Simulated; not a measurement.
# NdC2: a trial structure relaxed, part 2 of 3

Where does this trial cell of NdC2 go when cell and atoms are let free?

DFT PBE, scalar-relativistic, plane waves, PAW; 4f electrons in the core of a trivalent norm-conserving potential. The steps go on from the part before.

### Step 3. Coarse relaxation

Contents of input.yaml:

```yaml
crystal:
  lattice:
    - [2.19502344, -2.99394204, 0.0]
    - [2.19502344, 2.99394204, 0.0]
    - [0.0, 0.0, 3.67021388]
  atoms:
    - { symbol: Nd, position: [0.5, 0.5, 0.0] }
    - { symbol: C, position: [0.10308105, 0.89691895, 0.5] }
    - { symbol: C, position: [0.89691895, 0.10308105, 0.5] }
basis:
  ecutwfc: 660
kpoints:
  mp_grid: { grid: [6, 6, 6] }
hamiltonian:
  xc: pbe
  pseudopotentials:
    kind: paw
    paw: { Nd: "pseudopotentials/pbe/nc/lanthanide_3plus/Nd.nc.paw" }
scf:
  occupations: { method: gaussian, width: 0.1 }
  lower_state_search: "off"
output:
  forces: true
  stress: true
  eigenvalues: true
relax:
  adjacent_minimum: "off"
  f_tol: 0.04
  max_steps: 70
  cell: { stress_tol: 0.4 }
```

Command:

```console
> dft run input.yaml --threads 1 --pin off --max-ram 2560MiB --backend cpu --events-out ev --progress --plain --runs-dir out
```

The program printed:

```text
Warning: RAYON_NUM_THREADS=1 ignored (pool sized by the plan → 1); use --threads N
Nd: read from a norm-conserving record beside PAW files; such a site has no one-centre terms, and under a hybrid no exact exchange with its core (scaled_semilocal), whatever hamiltonian.pseudopotentials.frozen_core_exchange says
Engine: dft, aarch64-unknown-linux-gnu
Pseudopotentials: kind: paw
Pseudopotential: Nd, nc, valence charge 11, recommended cutoff 653.07327 eV (normal), <dir>
Pseudopotential: C, paw, valence charge 4, recommended cutoff 420 eV (normal), C.paw
Functional definition: PBE
  parameter kappa = 0.804
  parameter beta = 0.06672455060314922
  exchange = pbe_x(kappa = kappa, mu = beta*pi^2/3)
  correlation = pbe_c(beta = beta)
Crystal: 3 atoms, lattice volume = 48.240 Å³
Basis set: ecut = 660 eV, 1843 PW (Γ), exchange–correlation on 64×64×64 points (8 copies of the dense FFT grid, shifted against one another)
Bands: 14, of which v1, the nominal top of the filled ones, is band 10 counted from 1 (9 counted from 0)
Symmetry: 8 space group operations
Space group: Cmmm (ITA 65), of the structure as read, at distance tolerance 3.6e-5 Å
k-points: 52 of 216
Non-local potential: Nd, projectors of the file, l = 0: 2, l = 1: 2, l = 2: 2, l = 3: 1
Non-local potential: C, projectors of the file, l = 0: 2, l = 1: 2, l = 2: 1
PAW form: soft (Blöchl's): semilocal exchange-correlation on the pseudo side does not see the compensation charge
PAW one-centre angular grid: C, 110 points (default); XC on 64 Gauss nodes
Initial density: superposition of atomic densities (chi_scale 0.1, normalization cell, long waves kept (reshape's long-wave potential 0.00 eV rms))
Initial wavefunctions: pseudopotential atomic-orbital guess
Functional: x = pbe(κ = 0.804, μ = 0.2195149727645171), c = pbe(β = 0.06672455060314922)
SCF iter   1: F=—  HF=-1541.773249 eV  |F-HF|=—  |Δ(HF+E_count)|=         —  Δρ=8.08e-2  dr2=2.95e0  ethr=3.10e-3  ⟨swp⟩=5.3  Hψ=3614  notcnv=0
preconditioner: auto → none  [metal: Δε(μ)=0.045 eV  Ē_g=14.143 eV  σ=0.100 eV  W_gap=0.25  n_scr=8 (ndim 8)  ℏωp=22.0 eV  f_vac=0.000  D(μ)=1.15/eV (n_scr^D=6)  sad-step TF]
SCF iter   2: F=—  HF=-1541.112300 eV  |F-HF|=—  |Δ(HF+E_count)|=   6.61e-1  Δρ=3.84e-2  dr2=5.31e-1  ethr=3.10e-3  ⟨swp⟩=2.0  Hψ=1652  notcnv=0  defer=10
SCF iter   3: F=—  HF=-1540.970218 eV  |F-HF|=—  |Δ(HF+E_count)|=   1.42e-1  Δρ=5.48e-3  dr2=2.36e-2  ethr=2.80e-3  ⟨swp⟩=2.0  Hψ=1245  notcnv=0  defer=10
SCF iter   4: F=—  HF=-1540.965956 eV  |F-HF|=—  |Δ(HF+E_count)|=   4.26e-3  Δρ=2.06e-3  dr2=2.13e-3  ethr=1.24e-4  ⟨swp⟩=2.2  Hψ=1446  notcnv=0  defer=10
SCF iter   5: F=—  HF=-1540.965795 eV  |F-HF|=—  |Δ(HF+E_count)|=   1.61e-4  Δρ=3.40e-4  dr2=3.55e-5  ethr=1.12e-5  ⟨swp⟩=2.2  Hψ=1051  notcnv=0  defer=9
SCF iter   6: F=—  HF=-1540.965825 eV  |F-HF|=—  |Δ(HF+E_count)|=   3.03e-5  Δρ=4.88e-5  dr2=5.79e-7  ethr=1.87e-7  ⟨swp⟩=2.1  Hψ=1200  notcnv=0  defer=9
SCF iter   7: F=-1540.965826 eV  HF=-1540.965826 eV  |F-HF|=5.28e-9  |Δ(HF+E_count)|=   7.29e-7  Δρ=5.56e-6  dr2=1.15e-8  ethr=5.26e-10  ⟨swp⟩=7.6  Hψ=3956  notcnv=0
SCF 1 converged in 7 iterations: F = -1540.965826 eV  dr2 = 1.15e-8
relax step   1: F+E_penalty+E_count = -1540.96582576 eV  Δ(F+E_penalty+E_count) = +0.000e0 eV  max|allowed force component| = 4.623e0 eV/Å  Δτ_max = 0.0000 Å  P = -2.531 GPa  Ω = 48.240 Å³  (7 SCF iters, dr2 threshold 1.00e-7 eV, accepted)
Crystal: 3 atoms, lattice volume = 44.557 Å³
Basis set: ecut = 660 eV, 1723 PW (Γ), exchange–correlation on 64×64×64 points (8 copies of the dense FFT grid, shifted against one another)
Initial density: handed on by an earlier stage of this run
Initial wavefunctions: those handed on with the density
iter 1 solved again at ethr=1.35e-4 eV; its pass at ethr=3.10e-3 eV (dr2=2.56e-2 eV) is discarded
SCF iter   1: F=—  HF=-1541.343395 eV  |F-HF|=—  |Δ(HF+E_count)|=         —  Δρ=9.28e-3  dr2=2.57e-2  ethr=1.35e-4  ⟨swp⟩=1.6  Hψ=5537  notcnv=0
preconditioner: auto → none  [metal: Δε(μ)=0.056 eV  Ē_g=13.874 eV  σ=0.100 eV  W_gap=0.31  n_scr=8 (ndim 8)  ℏωp=22.9 eV  f_vac=0.000  D(μ)=0.87/eV (n_scr^D=6)]
SCF iter   2: F=—  HF=-1541.338112 eV  |F-HF|=—  |Δ(HF+E_count)|=   5.28e-3  Δρ=3.85e-3  dr2=3.68e-3  ethr=1.35e-4  ⟨swp⟩=2.0  Hψ=1016  notcnv=0
SCF iter   3: F=—  HF=-1541.338114 eV  |F-HF|=—  |Δ(HF+E_count)|=   1.98e-6  Δρ=1.94e-3  dr2=9.11e-4  ethr=1.94e-5  ⟨swp⟩=2.0  Hψ=970  notcnv=0
SCF iter   4: F=—  HF=-1541.338104 eV  |F-HF|=—  |Δ(HF+E_count)|=   9.23e-6  Δρ=5.79e-4  dr2=4.77e-5  ethr=4.79e-6  ⟨swp⟩=2.2  Hψ=1042  notcnv=0
SCF iter   5: F=—  HF=-1541.338124 eV  |F-HF|=—  |Δ(HF+E_count)|=   1.96e-5  Δρ=4.09e-5  dr2=4.12e-7  ethr=2.51e-7  ⟨swp⟩=2.3  Hψ=1173  notcnv=0
SCF iter   6: F=-1541.338124 eV  HF=-1541.338124 eV  |F-HF|=1.45e-8  |Δ(HF+E_count)|=   1.13e-7  Δρ=1.35e-5  dr2=3.58e-8  ethr=1.58e-9  ⟨swp⟩=6.4  Hψ=3849  notcnv=0
SCF 2 converged in 6 iterations: F = -1541.338124 eV  dr2 = 3.58e-8
relax step   2: F+E_penalty+E_count = -1541.33812415 eV  Δ(F+E_penalty+E_count) = -3.723e-1 eV  max|allowed force component| = 1.395e0 eV/Å  Δτ_max = 0.0398 Å  P = -1.656 GPa  Ω = 44.557 Å³  energy of the carried Pulay correction = +2.802e-4 eV  (6 SCF iters, dr2 threshold 3.00e-7 eV, accepted)
Crystal: 3 atoms, lattice volume = 42.699 Å³
Basis set: ecut = 660 eV, 1651 PW (Γ), exchange–correlation on 64×64×64 points (8 copies of the dense FFT grid, shifted against one another)
iter 1 solved again at ethr=2.34e-4 eV; its pass at ethr=3.10e-3 eV (dr2=4.45e-2 eV) is discarded
SCF iter   1: F=—  HF=-1541.455492 eV  |F-HF|=—  |Δ(HF+E_count)|=         —  Δρ=8.61e-3  dr2=4.51e-2  ethr=2.34e-4  ⟨swp⟩=1.3  Hψ=5731  notcnv=0
preconditioner: auto → none  [metal: Δε(μ)=0.082 eV  Ē_g=13.981 eV  σ=0.100 eV  W_gap=0.42  n_scr=8 (ndim 8)  ℏωp=23.4 eV  f_vac=0.000  D(μ)=1.56/eV (n_scr^D=8)]
SCF iter   2: F=—  HF=-1541.441756 eV  |F-HF|=—  |Δ(HF+E_count)|=   1.37e-2  Δρ=2.78e-3  dr2=1.99e-3  ethr=2.34e-4  ⟨swp⟩=2.6  Hψ=1194  notcnv=0
SCF iter   3: F=—  HF=-1541.441609 eV  |F-HF|=—  |Δ(HF+E_count)|=   1.47e-4  Δρ=1.02e-3  dr2=1.66e-4  ethr=1.05e-5  ⟨swp⟩=2.4  Hψ=1111  notcnv=0
SCF iter   4: F=—  HF=-1541.441644 eV  |F-HF|=—  |Δ(HF+E_count)|=   3.55e-5  Δρ=2.53e-4  dr2=1.11e-5  ethr=8.72e-7  ⟨swp⟩=2.2  Hψ=1073  notcnv=0
iter 5 did not close the SCF: its close was put off for the readings that it lacked (scf_convergence_deferred on its scf_iter line)
SCF iter   5: F=-1541.441649 eV  HF=-1541.441649 eV  |F-HF|=9.09e-8  |Δ(HF+E_count)|=   4.56e-6  Δρ=2.82e-5  dr2=1.28e-7  ethr=5.83e-8  ⟨swp⟩=2.6  Hψ=1152  notcnv=0
SCF iter   6: F=-1541.441649 eV  HF=-1541.441649 eV  |F-HF|=8.20e-10  |Δ(HF+E_count)|=   1.03e-7  Δρ=3.02e-6  dr2=3.63e-9  ethr=6.73e-10  ⟨swp⟩=3.8  Hψ=3681  notcnv=0
SCF 3 converged in 6 iterations: F = -1541.441649 eV  dr2 = 3.63e-9
relax step   3: F+E_penalty+E_count = -1541.44164873 eV  Δ(F+E_penalty+E_count) = -1.035e-1 eV  max|allowed force component| = 7.236e-2 eV/Å  Δτ_max = 0.0210 Å  P = +0.648 GPa  Ω = 42.699 Å³  energy of the carried Pulay correction = +4.302e-4 eV  (6 SCF iters, dr2 threshold 3.00e-7 eV, accepted)
Crystal: 3 atoms, lattice volume = 42.800 Å³
Basis set: ecut = 660 eV, 1647 PW (Γ), exchange–correlation on 64×64×64 points (8 copies of the dense FFT grid, shifted against one another)
iter 1 solved again at ethr=2.66e-5 eV; its pass at ethr=3.10e-3 eV (dr2=5.05e-3 eV) is discarded
SCF iter   1: F=—  HF=-1541.449978 eV  |F-HF|=—  |Δ(HF+E_count)|=         —  Δρ=3.12e-3  dr2=4.94e-3  ethr=2.66e-5  ⟨swp⟩=2.0  Hψ=5428  notcnv=0
preconditioner: auto → none  [metal: Δε(μ)=0.019 eV  Ē_g=13.977 eV  σ=0.100 eV  W_gap=0.11  n_scr=8 (ndim 8)  ℏωp=23.4 eV  f_vac=0.000  D(μ)=1.84/eV (n_scr^D=18)]
SCF iter   2: F=—  HF=-1541.448735 eV  |F-HF|=—  |Δ(HF+E_count)|=   1.24e-3  Δρ=1.11e-3  dr2=3.02e-4  ethr=2.60e-5  ⟨swp⟩=2.0  Hψ=948  notcnv=0
SCF iter   3: F=—  HF=-1541.448724 eV  |F-HF|=—  |Δ(HF+E_count)|=   1.07e-5  Δρ=4.18e-4  dr2=3.00e-5  ethr=1.59e-6  ⟨swp⟩=2.4  Hψ=1228  notcnv=0
SCF iter   4: F=—  HF=-1541.448727 eV  |F-HF|=—  |Δ(HF+E_count)|=   2.58e-6  Δρ=8.05e-5  dr2=9.03e-7  ethr=1.58e-7  ⟨swp⟩=2.0  Hψ=989  notcnv=0
iter 5 did not close the SCF: its close was put off for the readings that it lacked (scf_convergence_deferred on its scf_iter line)
SCF iter   5: F=-1541.448727 eV  HF=-1541.448727 eV  |F-HF|=4.91e-9  |Δ(HF+E_count)|=   4.99e-7  Δρ=8.92e-6  dr2=1.23e-8  ethr=4.75e-9  ⟨swp⟩=2.2  Hψ=1169  notcnv=0
SCF iter   6: F=-1541.448727 eV  HF=-1541.448727 eV  |F-HF|=1.49e-10  |Δ(HF+E_count)|=   5.95e-9  Δρ=1.05e-6  dr2=3.50e-10  ethr=6.48e-11  ⟨swp⟩=2.6  Hψ=2608  notcnv=0
the search or the solves at the SCF's close seem to have found levels that the self-consistency loop had missed (the run counts 1). By its estimate they hold under 1e-12 electrons; where the run keeps them, the occupations were computed again with them
SCF 4 converged in 6 iterations: F = -1541.448727 eV  dr2 = 3.50e-10
relax step   4: F+E_penalty+E_count = -1541.44872719 eV  Δ(F+E_penalty+E_count) = -7.078e-3 eV  max|allowed force component| = 2.310e-1 eV/Å  Δτ_max = 0.0124 Å  P = +0.622 GPa  Ω = 42.800 Å³  energy of the carried Pulay correction = +4.219e-4 eV  (6 SCF iters, dr2 threshold 3.00e-7 eV, accepted)
Crystal: 3 atoms, lattice volume = 43.249 Å³
Basis set: ecut = 660 eV, 1655 PW (Γ), exchange–correlation on 64×64×64 points (8 copies of the dense FFT grid, shifted against one another)
iter 1 solved again at ethr=1.80e-6 eV; its pass at ethr=3.10e-3 eV (dr2=3.42e-4 eV) is discarded
SCF iter   1: F=—  HF=-1541.450719 eV  |F-HF|=—  |Δ(HF+E_count)|=         —  Δρ=8.92e-4  dr2=3.46e-4  ethr=1.80e-6  ⟨swp⟩=3.0  Hψ=5379  notcnv=0
preconditioner: auto → none  [metal: Δε(μ)=0.043 eV  Ē_g=13.973 eV  σ=0.100 eV  W_gap=0.23  n_scr=8 (ndim 8)  ℏωp=23.3 eV  f_vac=0.000  D(μ)=1.79/eV (n_scr^D=16)]
SCF iter   2: F=—  HF=-1541.450658 eV  |F-HF|=—  |Δ(HF+E_count)|=   6.09e-5  Δρ=3.62e-4  dr2=2.61e-5  ethr=1.80e-6  ⟨swp⟩=2.4  Hψ=1065  notcnv=0
SCF iter   3: F=—  HF=-1541.450658 eV  |F-HF|=—  |Δ(HF+E_count)|=   4.35e-7  Δρ=1.30e-4  dr2=3.36e-6  ethr=1.37e-7  ⟨swp⟩=1.8  Hψ=961  notcnv=0
iter 4 did not close the SCF: its close was put off for the readings that it lacked (scf_convergence_deferred on its scf_iter line)
SCF iter   4: F=-1541.450659 eV  HF=-1541.450659 eV  |F-HF|=1.83e-8  |Δ(HF+E_count)|=   7.14e-7  Δρ=1.85e-5  dr2=5.93e-8  ethr=1.77e-8  ⟨swp⟩=2.4  Hψ=1133  notcnv=0
iter 5 did not close the SCF: its close was put off for the readings that it lacked (scf_convergence_deferred on its scf_iter line)
SCF iter   5: F=-1541.450659 eV  HF=-1541.450659 eV  |F-HF|=4.89e-10  |Δ(HF+E_count)|=   2.61e-8  Δρ=2.44e-6  dr2=1.21e-9  ethr=3.12e-10  ⟨swp⟩=2.5  Hψ=1138  notcnv=0
SCF iter   6: F=-1541.450659 eV  HF=-1541.450659 eV  |F-HF|=1.77e-11  |Δ(HF+E_count)|=  6.28e-10  Δρ=4.54e-7  dr2=3.87e-11  ethr=6.35e-12  ⟨swp⟩=1.3  Hψ=2198  notcnv=0
SCF 5 converged in 6 iterations: F = -1541.450659 eV  dr2 = 3.87e-11
relax step   5: F+E_penalty+E_count = -1541.45065880 eV  Δ(F+E_penalty+E_count) = -1.932e-3 eV  max|allowed force component| = 1.066e-1 eV/Å  Δτ_max = 0.0040 Å  P = -0.310 GPa  Ω = 43.249 Å³  energy of the carried Pulay correction = +3.852e-4 eV  (6 SCF iters, dr2 threshold 3.00e-7 eV, accepted)
Crystal: 3 atoms, lattice volume = 43.195 Å³
iter 1 solved again at ethr=5.08e-7 eV; its pass at ethr=3.10e-3 eV (dr2=9.64e-5 eV) is discarded
SCF iter   1: F=—  HF=-1541.450845 eV  |F-HF|=—  |Δ(HF+E_count)|=         —  Δρ=5.00e-4  dr2=1.00e-4  ethr=5.08e-7  ⟨swp⟩=2.3  Hψ=4702  notcnv=0
preconditioner: auto → none  [metal: Δε(μ)=0.042 eV  Ē_g=13.985 eV  σ=0.100 eV  W_gap=0.23  n_scr=8 (ndim 8)  ℏωp=23.3 eV  f_vac=0.000  D(μ)=1.80/eV (n_scr^D=18)]
SCF iter   2: F=—  HF=-1541.450810 eV  |F-HF|=—  |Δ(HF+E_count)|=   3.51e-5  Δρ=1.65e-4  dr2=7.29e-6  ethr=5.08e-7  ⟨swp⟩=2.0  Hψ=973  notcnv=0
SCF iter   3: F=—  HF=-1541.450808 eV  |F-HF|=—  |Δ(HF+E_count)|=   1.97e-6  Δρ=2.97e-5  dr2=3.02e-7  ethr=3.84e-8  ⟨swp⟩=2.5  Hψ=1082  notcnv=0
iter 4 did not close the SCF: its close was put off for the readings that it lacked (scf_convergence_deferred on its scf_iter line)
SCF iter   4: F=-1541.450808 eV  HF=-1541.450808 eV  |F-HF|=4.34e-9  |Δ(HF+E_count)|=   2.71e-8  Δρ=5.55e-6  dr2=8.14e-9  ethr=1.59e-9  ⟨swp⟩=2.3  Hψ=1201  notcnv=0
iter 5 did not close the SCF: its close was put off for the readings that it lacked (scf_convergence_deferred on its scf_iter line)
SCF iter   5: F=-1541.450808 eV  HF=-1541.450808 eV  |F-HF|=3.26e-10  |Δ(HF+E_count)|=   5.60e-9  Δρ=1.08e-6  dr2=2.70e-10  ethr=4.28e-11  ⟨swp⟩=2.1  Hψ=1074  notcnv=0
SCF iter   6: F=-1541.450808 eV  HF=-1541.450808 eV  |F-HF|=4.77e-12  |Δ(HF+E_count)|=  4.05e-10  Δρ=1.80e-7  dr2=8.80e-12  ethr=1.42e-12  ⟨swp⟩=1.2  Hψ=2200  notcnv=0
SCF 6 converged in 6 iterations: F = -1541.450808 eV  dr2 = 8.80e-12
relax step   6: F+E_penalty+E_count = -1541.45080761 eV  Δ(F+E_penalty+E_count) = -1.488e-4 eV  max|allowed force component| = 3.551e-3 eV/Å  Δτ_max = 0.0004 Å  P = +0.007 GPa  Ω = 43.195 Å³  energy of the carried Pulay correction = +3.896e-4 eV  (6 SCF iters, dr2 threshold 3.00e-7 eV, accepted)
Basis set: ecut = 660 eV, 1655 PW (Γ), exchange–correlation on 64×64×60 points (8 copies of the dense FFT grid, shifted against one another)
Initial wavefunctions: pseudopotential atomic-orbital guess (no wavefunctions were taken with the density)
iter 1 solved again at ethr=1.34e-7 eV; its pass at ethr=3.10e-3 eV (dr2=2.55e-5 eV) is discarded
SCF iter   1: F=—  HF=-1541.450471 eV  |F-HF|=—  |Δ(HF+E_count)|=         —  Δρ=9.70e-5  dr2=2.23e-7  ethr=1.34e-7  ⟨swp⟩=4.2  Hψ=6039  notcnv=0
preconditioner: auto → none  [metal: Δε(μ)=0.042 eV  Ē_g=13.983 eV  σ=0.100 eV  W_gap=0.23  n_scr=8 (ndim 8)  ℏωp=23.3 eV  f_vac=0.000  D(μ)=1.80/eV (n_scr^D=18)]
SCF iter   2: F=—  HF=-1541.450478 eV  |F-HF|=—  |Δ(HF+E_count)|=   6.85e-6  Δρ=4.92e-5  dr2=5.78e-8  ethr=1.18e-9  ⟨swp⟩=2.3  Hψ=1220  notcnv=0
iter 3 did not close the SCF: its close was put off for the readings that it lacked (scf_convergence_deferred on its scf_iter line)
SCF iter   3: F=-1541.450478 eV  HF=-1541.450478 eV  |F-HF|=7.27e-10  |Δ(HF+E_count)|=   6.31e-7  Δρ=1.69e-6  dr2=1.23e-9  ethr=3.04e-10  ⟨swp⟩=2.0  Hψ=1215  notcnv=0
iter 4 did not close the SCF: its close was put off for the readings that it lacked (scf_convergence_deferred on its scf_iter line)
SCF iter   4: F=-1541.450478 eV  HF=-1541.450478 eV  |F-HF|=1.86e-11  |Δ(HF+E_count)|=  2.95e-10  Δρ=4.47e-7  dr2=2.52e-11  ethr=6.47e-12  ⟨swp⟩=2.3  Hψ=1176  notcnv=0
iter 5 did not close the SCF: its close was put off for the readings that it lacked (scf_convergence_deferred on its scf_iter line)
SCF iter   5: F=-1541.450478 eV  HF=-1541.450478 eV  |F-HF|=3.87e-12  |Δ(HF+E_count)|=  1.91e-11  Δρ=1.45e-7  dr2=2.09e-12  ethr=1.00e-12  ⟨swp⟩=1.0  Hψ=728  notcnv=0
iter 6 did not close the SCF: its close was put off for the readings that it lacked (scf_convergence_deferred on its scf_iter line)
SCF iter   6: F=-1541.450478 eV  HF=-1541.450478 eV  |F-HF|=0.00e0  |Δ(HF+E_count)|=  5.00e-12  Δρ=1.99e-8  dr2=4.22e-14  ethr=1.00e-12  ⟨swp⟩=1.0  Hψ=728  notcnv=0
SCF iter   7: F=-1541.450478 eV  HF=-1541.450478 eV  |F-HF|=4.55e-13  |Δ(HF+E_count)|=  4.55e-13  Δρ=8.79e-9  dr2=2.50e-14  ethr=1.00e-12  ⟨swp⟩=1.9  Hψ=2009  notcnv=0
SCF 7 converged in 7 iterations: F = -1541.450478 eV  dr2 = 2.50e-14
relax step   7: F+E_penalty+E_count = -1541.45047836 eV  Δ(F+E_penalty+E_count) = +3.292e-4 eV  max|allowed force component| = 3.733e-3 eV/Å  Δτ_max = 0.0000 Å  P = +0.005 GPa  Ω = 43.195 Å³  stress off target by 1.51e-2 GPa  SCF on the basis re-selected at this cell (its energy is not comparable with the rows above)  (7 SCF iters)
basis re-selected at this cell: Δ(F+E_penalty+E_count) = +3.292e-4 eV, ΔP = -0.002 GPa vs the last step (what re-selecting the basis moved, of the pressure what is left beyond the Pulay correction that the steps carried, after the strain that the cell walked since its last selection, with what the two solves' SCF thresholds leave and, on support functions, any second-order correction that the steps lacked; it is no measure of the basis error at this ecutwfc). The dense FFT grid was sized anew with the basis: this SCF ran on 32×32×30 points, the steps before it on 32×32×32, so part of this shift can come from that change (see relax.cell in the input reference). This SCF's stress stands 1.51e-2 GPa from its target on what of the cell is left free (relax.cell.stress_tol is 4.00e-1 GPa) and its largest allowed force component is 3.73e-3 eV/Å (relax.f_tol is 4.00e-2 eV/Å): within both
SCF converged after 7 iterations
Free energy (F): -1541.450478 eV
Harris-Foulkes:  -1541.450478 eV  (|F-HF|=4.55e-13)
Internal energy: -1541.441460 eV  (E = F + TS)
E sigma→0 (E₀):  -1541.445969 eV
Entropy (-TS):   -0.009019 eV (-3.006 meV/atom)
Fermi energy:    12.137241 eV
--- Per-component energies (eV) ---
  E_band       = -26.406983
  E_kinetic    = 414.322710
  E_local      = -495.497999  (includes V_loc(G=0)·N_el)
  E_nonlocal   = 108.160652
  E_hartree    = 128.574847
  E_xc         = -350.237292
  E_vxc        = -298.349253  (∫ρ·V_xc dr)
  E_paw        = -197.603305  (= ΣΔE_a)
  E_vpaw       = -12.192791  (= ΣTr[D̂ρ^β])
  E_aug_tail   = 0.000002  (compensation charges beyond the density's cutoff)
  E_ewald      = -1149.161075
  E_smearing   = -0.009019  (= −TS)
  E_closure    = 0.000000  (closes the sum)
  Σ components = -1541.450478   (vs F -1541.450478, Δ=0.00e0)
--- Forces (eV/Å), atoms counted from 1 ---
  atom   1  Nd     0.00000000     0.00000000     0.00000000
  atom   2  C      0.00000000    -0.00373321     0.00000000
  atom   3  C      0.00000000     0.00373321     0.00000000
  max |Σ_I F_I| component: 0.00e0 eV/Å
--- Stress (GPa, compression-positive) ---
        0.015055       0.000000       0.000000
        0.000000       0.010857       0.000000
        0.000000       0.000000      -0.010454
  P = ⅓ Tr σ = 0.0052 GPa (0.052 kbar)
--- Band table (eV; the first three rows and the last of 52) ---
  k-point 0: bands = ["-26.0077", "-6.9129", "-6.7285", "-6.6318", "-2.9882", "6.9893", "7.8244", "9.3795", "9.6353", "9.7634", "11.1622", "15.6405", "16.3743", "16.8239"]
  k-point 1: bands = ["-25.9754", "-7.0747", "-6.8695", "-6.6874", "-2.7104", "7.0903", "7.7745", "8.5437", "9.2912", "10.1023", "12.5419", "15.1659", "16.6685", "16.9336"]
  k-point 2: bands = ["-25.9099", "-7.8169", "-6.7807", "-6.6030", "-2.2328", "6.4646", "7.6349", "8.4098", "8.6499", "11.1016", "14.7612", "14.8253", "15.0209", "16.6668"]
  k-point 51: bands = ["-25.7867", "-7.7472", "-7.2265", "-7.1127", "-1.9380", "3.9957", "6.0234", "6.4848", "10.8856", "13.4575", "18.0372", "18.0846", "18.2156", "18.3657"]
--- Relaxed structure (6 steps of the walk, 6 accepted, 1 SCFs on fresh bases) ---
  F+E_penalty+E_count = -1541.45047836 eV   max|allowed force component| = 3.733e-3 eV/Å   (the final SCF, on the basis selected at the relaxed cell)
  cell:  # Å, volume = 43.1946 Å³
    - [2.2964155093033445, -2.8212826367661448, 0.0]
    - [2.2964155093033445, 2.8212826367661448, 0.0]
    - [0.0, 0.0, 3.333515539332574]
  atoms:
    - { symbol: Nd, position: [0.5, 0.5, 0.0] }
    - { symbol: C, position: [0.11458124114931828, 0.8854187588506817, 0.5] }
    - { symbol: C, position: [0.8854187588506817, 0.11458124114931828, 0.5] }
```

Wall time 26 s (1 thread of Arm Neoverse V2, shared host); peak memory 0.34 GiB.

Relaxation path:

```csv
step,energy from step 1 (eV/cell),largest force component (eV/Å),pressure (GPa),volume (Å³)
1,0.0000,4.6226,-2.53,48.24
2,-0.3723,1.3949,-1.66,44.56
3,-0.4758,0.0724,0.65,42.70
4,-0.4829,0.2310,0.62,42.80
5,-0.4848,0.1066,-0.31,43.25
6,-0.4850,0.0036,0.01,43.19
7,-0.4847,0.0037,0.01,43.19
```

Step 1 is the start. Step 7 repeats the geometry before it on a plane-wave basis chosen anew for that cell, so its energy need not be comparable with the rows above.

Lengths and angles in the start's conventional setting:

|  | before | after | change |
| --- | --- | --- | --- |
| a (Å) | 4.390 | 4.593 | +4.6 % |
| b (Å) | 5.988 | 5.643 | -5.8 % |
| c (Å) | 3.670 | 3.334 | -9.2 % |
| volume (Å³/atom) | 16.08 | 14.40 | -10.5 % |
| shortest distance (Å) | 1.234 | 1.293 | +4.7 % |
| space group (0.01 Å) | Cmmm | Cmmm | same |

The run keeps the 8 symmetry operations of the start, so it could not have lowered the symmetry.

[end of part 2 of 3]
